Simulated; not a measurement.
# GaSn3: single points about a listed cell

A set of self-consistent runs on GaSn3 under further strains and shifts, to map its energy surface near the listed cell.

Program: an electronic-structure code. Level of theory: DFT PBE, scalar-relativistic, plane waves, PAW. These are calculated values, not measurements.

## Step 1: The system as given

It takes space group I4/mmm (No. 139, tetragonal). Conventional cell: a = 4.545 Å, b = 4.545 Å, c = 9.821 Å, α = 90.00°, β = 90.00°, γ = 90.00°. Ga (site symmetry 4/mmm) is surrounded by 12 Sn at 3.21 to 3.35 Å. Sn (site symmetry -4m2) has 8 Sn at 3.21 to 3.35 Å and 4 Ga at 3.35 Å as nearest neighbours. Sn (site symmetry 4/mmm) is surrounded by 4 Ga at 3.21 Å and 8 Sn at 3.35 Å.

Structure file:

```
Ga Sn
1.0
    -2.27240    2.27240    4.91073
     2.27240   -2.27240    4.91073
     2.27240    2.27240   -4.91073
Ga Sn
1 3
Direct
  0.00000 0.00000 0.00000
  0.75000 0.25000 0.50000
  0.25000 0.75000 0.50000
  0.50000 0.50000 0.00000
```

The structure comes from the Materials Project (structure only).

## Step 2: A distortion of lower symmetry

The change: strain xx, yy, zz, yz, xz, xy = +1.1, +1.1, +8.1, +0.4, -0.4, +6.0 %; atoms moved by 0.06 Å root mean square, at most 0.08 Å.

The input, input.yaml:

```yaml
crystal:
  lattice:
    - [-2.1827103721, 2.1827103721, 5.3293305077]
    - [2.140674487, -2.140674487, 5.290426952]
    - [2.4553988461, 2.413362961, -5.3098787298]
  atoms:
    - { symbol: Ga, position: [0.0024307297, 0.0121267894, 0.0] }
    - { symbol: Sn, position: [0.7458735571, 0.2438550155, 0.4894024637] }
    - { symbol: Sn, position: [0.2564710934, 0.7544525518, 0.5105975363] }
    - { symbol: Sn, position: [0.4952246197, 0.4895656433, 0.0] }
basis:
  ecutwfc: 420
kpoints:
  mp_grid: { grid: [10, 10, 10] }
hamiltonian:
  xc: pbe
scf:
  occupations: { method: gaussian, width: 0.1 }
output:
  forces: true
  stress: true
  eigenvalues: true
```

Run with:

```
$ dft run input.yaml --threads 1 --pin off --max-ram 1331MiB --backend cpu --events-out ev --progress --plain --runs-dir out
```

Log, cut to the lines that bear on the results:

```text
Warning: RAYON_NUM_THREADS=1 ignored (pool sized by the plan → 1); use --threads N
[...]
Pseudopotentials: kind: paw
Pseudopotential: Ga, paw, valence charge 13, recommended cutoff 420 eV (normal), Ga.paw
Pseudopotential: Sn, paw, valence charge 14, recommended cutoff 420 eV (normal), Sn.paw
Functional definition: PBE
[...]
Crystal: 4 atoms, lattice volume = 111.766 Å³
Basis set: ecut = 420 eV, 2193 PW (Γ), exchange–correlation on 90×90×90 points (8 copies of the dense FFT grid, shifted against one another)
Bands: 33, of which v1, the nominal top of the filled ones, is band 28 counted from 1 (27 counted from 0)
Symmetry: 2 space group operations
Space group: Cm (ITA 8), of the structure as read, at distance tolerance 4.8e-5 Å
k-points: 282 of 1000 (time reversal used)
[...]
SCF iter   1: F=—  HF=-21855.201802 eV  |F-HF|=—  |Δ(HF+E_count)|=         —  Δρ=1.03e-3  dr2=1.63e-3  ethr=1.77e-3  ⟨swp⟩=7.1  Hψ=39282  notcnv=0
[...]
SCF iter   8: F=-21855.199119 eV  HF=-21855.199119 eV  |F-HF|=1.71e-8  |Δ(HF+E_count)|=   8.57e-8  Δρ=3.82e-6  dr2=1.27e-8  ethr=1.82e-10  ⟨swp⟩=7.3  Hψ=36835  notcnv=0
[...]
SCF converged after 8 iterations
Free energy (F): -21855.199119 eV
[...]
E sigma→0 (E₀):  -21855.193213 eV
Entropy (-TS):   -0.011812 eV (-2.953 meV/atom)
Fermi energy:    9.187654 eV
[...]
--- Forces (eV/Å), atoms counted from 1 ---
  atom   1  Ga    -0.07221444     0.07221444    -0.02932200
  atom   2  Sn    -0.00250798     0.00162087    -0.01015370
  atom   3  Sn    -0.00162087     0.00250798    -0.01015370
  atom   4  Sn     0.07634338    -0.07634338     0.04962877
[...]
--- Stress (GPa, compression-positive) ---
       -1.395103      -2.363779       0.036275
       -2.363779      -1.395103      -0.036275
        0.036275      -0.036275      -3.007397
  P = ⅓ Tr σ = -1.9325 GPa (-19.325 kbar)
--- Band table (eV; the first three rows and the last of 282) ---
[...]
```

Run time: 2 min. Hardware: 1 thread of an Arm CPU, shared host; peak memory 0.92 GiB.

Sizes of the forces (eV/Å): Ga1 0.11, Sn2 0.01, Sn3 0.01, Sn4 0.12.

## Step 3: A change within a subgroup

The change: strain xx, yy, zz, yz, xz, xy = -0.7, -0.7, +0.2, +0.0, +0.0, -4.0 %.

The input, input.yaml:

```yaml
crystal:
  lattice:
    - [-2.34716604, 2.34716604, 4.9224709049]
    - [2.34716604, -2.34716604, 4.9224709049]
    - [2.165373724, 2.165373724, -4.9224709049]
  atoms:
    - { symbol: Ga, position: [0.0, 0.0, 0.0] }
    - { symbol: Sn, position: [0.75, 0.25, 0.5] }
    - { symbol: Sn, position: [0.25, 0.75, 0.5] }
    - { symbol: Sn, position: [0.5, 0.5, 0.0] }
basis:
  ecutwfc: 420
kpoints:
  mp_grid: { grid: [12, 12, 12] }
hamiltonian:
  xc: pbe
scf:
  occupations: { method: gaussian, width: 0.1 }
output:
  forces: true
  stress: true
  eigenvalues: true
```

Run with:

```
$ dft run input.yaml --threads 1 --pin off --max-ram 1331MiB --backend cpu --events-out ev --progress --plain --runs-dir out
```

Log, cut to the lines that bear on the results:

```text
Warning: RAYON_NUM_THREADS=1 ignored (pool sized by the plan → 1); use --threads N
[...]
[... 4 set-up lines as earlier in the session ...]
[...]
Crystal: 4 atoms, lattice volume = 100.074 Å³
Basis set: ecut = 420 eV, 1965 PW (Γ), exchange–correlation on 80×80×80 points (8 copies of the dense FFT grid, shifted against one another)
Bands: 33, of which v1, the nominal top of the filled ones, is band 28 counted from 1 (27 counted from 0)
Symmetry: 8 space group operations
Space group: Fmmm (ITA 69), of the structure as read, at distance tolerance 4.6e-5 Å
k-points: 280 of 1728
[...]
SCF iter   1: F=—  HF=-21855.320756 eV  |F-HF|=—  |Δ(HF+E_count)|=         —  Δρ=1.12e-3  dr2=1.33e-3  ethr=1.77e-3  ⟨swp⟩=7.0  Hψ=38949  notcnv=0
[...]
SCF iter   7: F=-21855.317896 eV  HF=-21855.317896 eV  |F-HF|=1.12e-8  |Δ(HF+E_count)|=   3.07e-7  Δρ=4.36e-6  dr2=2.13e-8  ethr=1.82e-10  ⟨swp⟩=6.2  Hψ=42283  notcnv=0
[...]
SCF converged after 7 iterations
Free energy (F): -21855.317896 eV
[...]
E sigma→0 (E₀):  -21855.313728 eV
Entropy (-TS):   -0.008336 eV (-2.084 meV/atom)
Fermi energy:    10.757148 eV
[...]
--- Forces (eV/Å), atoms counted from 1 ---
  atom   1  Ga     0.00000000     0.00000000     0.00000000
  atom   2  Sn     0.00000000     0.00000000    -0.00000000
  atom   3  Sn    -0.00000000    -0.00000000     0.00000000
  atom   4  Sn     0.00000000     0.00000000    -0.00000000
[...]
--- Stress (GPa, compression-positive) ---
        2.653477       1.971854      -0.000000
        1.971854       2.653477      -0.000000
       -0.000000      -0.000000       1.934387
  P = ⅓ Tr σ = 2.4138 GPa (24.138 kbar)
--- Band table (eV; the first three rows and the last of 280) ---
[...]
```

Wall time 74 s (1 thread of an Arm CPU, shared host); peak memory 0.83 GiB.

## Step 4: Summary of results

| step | case | energy (meV/atom) | pressure (GPa) | largest force (eV/Å) | gap on the mesh (eV) |
| --- | --- | --- | --- | --- | --- |
| 2 | a distortion of lower symmetry | +0.0 | -1.9 | 0.12 | 0.00 |
| 3 | a change within a subgroup | -30.1* | 2.4 | 0.00 | 0.00 |

Energies are counted from step 2, with the smearing taken to zero; a star marks another k mesh, which can shift energies by itself, so starred rows don't rank against the others. A gap of 0.00 means none on the mesh at this level.

What this shows: Among the distorted cells of the listed formula and level the largest force, 0.12 eV/Å, acts on Sn4 in step 2. The distorted cells of the listed formula and level show no gap on the mesh.
